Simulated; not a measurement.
# SrDy3Ru: what a guessed cell relaxes into, part 2 of 2

The task: take a trial cell of SrDy3Ru to zero force and stress.

DFT PBE, scalar-relativistic, plane waves, PAW; 4f electrons in the core of a trivalent norm-conserving potential. The steps go on from the part before.

## (4) Spin check on a coarse mesh

Contents of input.yaml:

```yaml
crystal:
  lattice:
    - [5.4709670399, 0.0, 0.0]
    - [0.0, 5.4709670399, 0.0]
    - [0.0, 0.0, 5.4709670399]
  atoms:
    - { symbol: Sr, position: [0.0, 0.0, 0.0] }
    - { symbol: Dy, position: [0.0, 0.5, 0.5] }
    - { symbol: Dy, position: [0.5, 0.0, 0.5] }
    - { symbol: Dy, position: [0.5, 0.5, 0.0] }
    - { symbol: Ru, position: [0.5, 0.5, 0.5], spin: 1.0 }
basis:
  ecutwfc: 630
kpoints:
  mp_grid: { grid: [4, 4, 4] }
hamiltonian:
  xc: pbe
  pseudopotentials:
    kind: paw
    paw: { Dy: "pseudopotentials/pbe/nc/lanthanide_3plus/Dy.nc.paw" }
scf:
  occupations: { method: gaussian, width: 0.1 }
  lower_state_search: "off"
output:
  forces: true
  stress: true
  eigenvalues: true
  populations: true
magnetization:
  spin_polarized: true
```

On the command line:

```
dft run input.yaml --threads 1 --pin off --max-ram 2560MiB --backend cpu --events-out ev --progress --plain --runs-dir out
```

What it wrote, cut to the lines that bear on the results:

```text
[...]
SCF converged after 14 iterations
Magnetization: 0.0000 μB (29.5000 up, 29.5000 down)
Absolute magnetization: 0.0000 μB (∫|ρ↑−ρ↓|, with the PAW one-centre terms)
Spin contamination: 0.0000 ħ² per cell (⟨S²⟩ above its minimum at these occupations)
Per-site moments (μB) at R_I (Å): [(2.189289924197618e-7, 1.5957801310940705), (-6.769537996513751e-7, 1.128386951979375), (-6.769537995749978e-7, 1.128386951979375), (-6.769537996052273e-7, 1.128386951979375), (5.963542109824398e-6, 1.128386951979375)]
Free energy (F): -12967.001662 eV
[...]
E sigma→0 (E₀):  -12966.994667 eV
Entropy (-TS):   -0.013990 eV (-2.798 meV/atom)
Fermi energy:    9.561000 eV
[...]
--- Forces (eV/Å), atoms counted from 1 ---
  atom   1  Sr    -0.00000000    -0.00000000    -0.00000000
  atom   2  Dy     0.00000000     0.00000000     0.00000000
  atom   3  Dy     0.00000000    -0.00000000     0.00000000
  atom   4  Dy    -0.00000000     0.00000000    -0.00000000
  atom   5  Ru     0.00000000    -0.00000000     0.00000000
[...]
--- Stress (GPa, compression-positive) ---
        0.138480       0.000000       0.000000
        0.000000       0.138480       0.000000
        0.000000       0.000000       0.138480
  P = ⅓ Tr σ = 0.1385 GPa (1.385 kbar)
--- Band table (eV; the first three rows and the last of 20) ---
[...]
--- Löwdin populations: 5 sites ---
  site symbol       q [e]    m [muB]
     0     Sr      8.7896     0.0000
     1     Dy     11.0836    -0.0000
     2     Dy     11.0836    -0.0000
     3     Dy     11.0836    -0.0000
     4     Ru     16.4580     0.0000
  spilling = 0.008500 (of n_electrons = 59.000000)
```

It took 21 s on 1 thread of Arm Neoverse V2, shared host; peak memory 0.57 GiB.

Site by site:

| atom | Löwdin electrons |
| --- | --- |
| Sr1 | 8.79 |
| Dy2 | 11.08 |
| Dy3 | 11.08 |
| Dy4 | 11.08 |
| Ru5 | 16.46 |

The Löwdin counts miss 0.50 of the 59 electrons, which the atomic orbitals do not span, so they are no charges.

The same cell is solved with trial moments on Ru. The largest site moment that stays is 0.00 μB and the cell's total 0.00 μB. The workflow keeps spin only above 0.25 μB on a site, so the next run goes without spin.

## (5) Full relaxation

The end of the coarse run is made exact in the group found at a tolerance of 0.06 Å and reduced to its primitive cell.

Edit input.yaml of step 4 so:

```diff
@@ -10,3 +10,3 @@
     - { symbol: Dy, position: [0.5, 0.5, 0.0] }
-    - { symbol: Ru, position: [0.5, 0.5, 0.5], spin: 1.0 }
+    - { symbol: Ru, position: [0.5, 0.5, 0.5] }
 basis:
@@ -14,3 +14,3 @@
 kpoints:
-  mp_grid: { grid: [4, 4, 4] }
+  mp_grid: { grid: [8, 8, 8] }
 hamiltonian:
@@ -22,3 +22,2 @@
   occupations: { method: gaussian, width: 0.1 }
-  lower_state_search: "off"
 output:
@@ -27,4 +26,6 @@
   eigenvalues: true
-  populations: true
-magnetization:
-  spin_polarized: true
+relax:
+  adjacent_minimum: "off"
+  f_tol: 0.01
+  max_steps: 80
+  cell: { stress_tol: 0.05 }
```

On the command line:

```
dft run input.yaml --threads 1 --pin off --max-ram 2560MiB --backend cpu --events-out ev --progress --plain --runs-dir out
```

What it wrote, cut to the lines that bear on the results:

```text
Warning: RAYON_NUM_THREADS=1 ignored (pool sized by the plan → 1); use --threads N
Dy: read from a norm-conserving record beside PAW files; such a site has no one-centre terms, and under a hybrid no exact exchange with its core (scaled_semilocal), whatever hamiltonian.pseudopotentials.frozen_core_exchange says
[...]
[... 5 set-up lines as earlier in the session ...]
[...]
Crystal: 5 atoms, lattice volume = 163.754 Å³
Basis set: ecut = 630 eV, 5887 PW (Γ), exchange–correlation on 90×90×90 points (8 copies of the dense FFT grid, shifted against one another)
[...]
  atom   5  Ru    -0.00000000     0.00000000     0.00000000
[...]
--- Stress (GPa, compression-positive) ---
       -0.033860      -0.000000      -0.000000
       -0.000000      -0.033860      -0.000000
       -0.000000       0.000000      -0.033860
  P = ⅓ Tr σ = -0.0339 GPa (-0.339 kbar)
--- Band table (eV; the first three rows and the last of 35) ---
[...]
--- Relaxed structure (2 steps of the walk, 2 accepted, 1 SCFs on fresh bases) ---
  F+E_penalty+E_count = -12967.01090901 eV   max|allowed force component| = 1.338e-29 eV/Å   (the final SCF, on the basis selected at the relaxed cell)
  cell:  # Å, volume = 164.4034 Å³
    - [5.478187901839641, 0.0, -3.209883240645393e-35]
    - [0.0, 5.478187901839641, 0.0]
    - [-1.2839532962581572e-34, 0.0, 5.478187901839641]
  atoms:
    - { symbol: Sr, position: [4.437011195707092e-36, 4.53785235924589e-37, 3.941972756516632e-37] }
    - { symbol: Dy, position: [-8.800683363385984e-37, 0.5, 0.5] }
    - { symbol: Dy, position: [0.5, -1.4209436680466929e-37, 0.5] }
    - { symbol: Dy, position: [0.5, 0.5, -6.417164952468919e-38] }
    - { symbol: Ru, position: [0.5, 0.5, 0.5] }
```

Run time: 68 s. Hardware: 1 thread of Arm Neoverse V2, shared host; peak memory 0.6 GiB.

Relaxation path:

| step | energy from step 1 (eV/cell) | largest force component (eV/Å) | pressure (GPa) | volume (Å³) |
| --- | --- | --- | --- | --- |
| 1 | 0.0000 | 0.0000 | 0.16 | 163.75 |
| 2 | 0.0000 | 0.0000 | -0.04 | 164.40 |
| 3 | -0.0002 | 0.0000 | -0.03 | 164.40 |

Step 1 is the start. Step 3 repeats the geometry before it on a plane-wave basis chosen anew for that cell, so its energy need not be comparable with the rows above.

|  | before | after | change |
| --- | --- | --- | --- |
| a (Å) | 5.471 | 5.478 | +0.1 % |
| b (Å) | 5.471 | 5.478 | +0.1 % |
| c (Å) | 5.471 | 5.478 | +0.1 % |
| volume (Å³/atom) | 32.75 | 32.88 | +0.4 % |
| shortest distance (Å) | 2.735 | 2.739 | +0.1 % |
| space group (0.01 Å) | Pm-3m | Pm-3m | same |

The run keeps the 48 symmetry operations of the start, so it could not have lowered the symmetry.

## (6) Variant: dispersion d3bj, preconditioner none

Edit input.yaml of step 5 so:

```diff
@@ -20,8 +20,10 @@
     paw: { Dy: "pseudopotentials/pbe/nc/lanthanide_3plus/Dy.nc.paw" }
+  dispersion: d3bj
 scf:
   occupations: { method: gaussian, width: 0.1 }
+  mixing: { preconditioner: none }
 output:
   forces: true
+  eigenvalues: true
   stress: true
-  eigenvalues: true
 relax:
```

On the command line:

```
dft run input.yaml --threads 1 --pin off --max-ram 2560MiB --backend cpu --events-out ev --progress --plain --runs-dir out
```

What it wrote, cut to the lines that bear on the results:

```text
Warning: RAYON_NUM_THREADS=1 ignored (pool sized by the plan → 1); use --threads N
Dy: read from a norm-conserving record beside PAW files; such a site has no one-centre terms, and under a hybrid no exact exchange with its core (scaled_semilocal), whatever hamiltonian.pseudopotentials.frozen_core_exchange says
[...]
[... 5 set-up lines as earlier in the session ...]
[...]
Crystal: 5 atoms, lattice volume = 163.754 Å³
Basis set: ecut = 630 eV, 5887 PW (Γ), exchange–correlation on 90×90×90 points (8 copies of the dense FFT grid, shifted against one another)
[...]
--- Stress (GPa, compression-positive) ---
       -0.037973       0.000000      -0.000000
        0.000000      -0.037973       0.000000
       -0.000000       0.000000      -0.037973
  P = ⅓ Tr σ = -0.0380 GPa (-0.380 kbar)
--- Band table (eV; the first three rows and the last of 35) ---
[...]
--- Relaxed structure (3 steps of the walk, 3 accepted, 1 SCFs on fresh bases) ---
  F+E_penalty+E_count = -12968.72430560 eV   max|allowed force component| = 3.322e-29 eV/Å   (the final SCF, on the basis selected at the relaxed cell)
  cell:  # Å, volume = 158.7044 Å³
    - [5.414141829734005, -7.703719777548943e-34, 7.703719777548943e-34]
    - [-1.2839532962581573e-33, 5.414141829734005, 0.0]
    - [7.703719777548943e-34, 0.0, 5.414141829734005]
  atoms:
    - { symbol: Sr, position: [-3.373595289299034e-35, 2.566865980544676e-37, -1.4667805605664622e-36] }
    - { symbol: Dy, position: [1.0267463923963495e-35, 0.5, 0.5] }
    - { symbol: Dy, position: [0.5, 2.566865980811499e-37, 0.5] }
    - { symbol: Dy, position: [0.5, 0.5, -2.1275207092333877e-48] }
    - { symbol: Ru, position: [0.5, 0.5, 0.5] }
```

Run time: 97 s. Hardware: 1 thread of Arm Neoverse V2, shared host; peak memory 0.59 GiB.

| run | ending | energy change | pressure (GPa) | gap (eV) | force (eV/Å) | cycles | time |
| --- | --- | --- | --- | --- | --- | --- | --- |
| step 5 | converged | 0 | 0.0 | 0.00 | 0.00 | - | 68 s |
| variant | converged | -342.7 meV/atom (offset of the dispersion model) | 0.0 | 0.00 | 0.00 | - | 97 s |

Changing the dispersion term and mixing moves the energy by -342.7 meV/atom, and the final volume goes from 164.40 to 158.70 Å³. The dispersion term adds attraction between atoms. Cost: 97 s against 68 s.

## (7) Results

The summary covers parts 1 to 2. Changes of volume or cell count from the first structure of part 1.

| quantity | value |
| --- | --- |
| symmetry at the end (tolerance 0.05 Å) | space group Pm-3m (No. 221) |
| conventional cell | a = 5.478 Å, b = 5.478 Å, c = 5.478 Å, α = 90.00°, β = 90.00°, γ = 90.00° |
| volume | 32.88 Å³/atom |
| energy over the elements | -0.13 eV/atom |
| gap on the mesh | none (metal) |

**Reading.** The space group Pm-3m (No. 221) is kept, and the volume per atom grows by 35.3 % from the first guess. It lies below the elements, which doesn't yet make it stable: competing phases were not computed in this session. No finished test with a distortion of lower symmetry is shown, so the end may be a saddle point. Spin-orbit coupling is left out for Dy. The lanthanide's 4f electrons sit in the core of its potential, so it is trivalent by construction and shows no f bands or moments. Other magnetic orders were not searched.
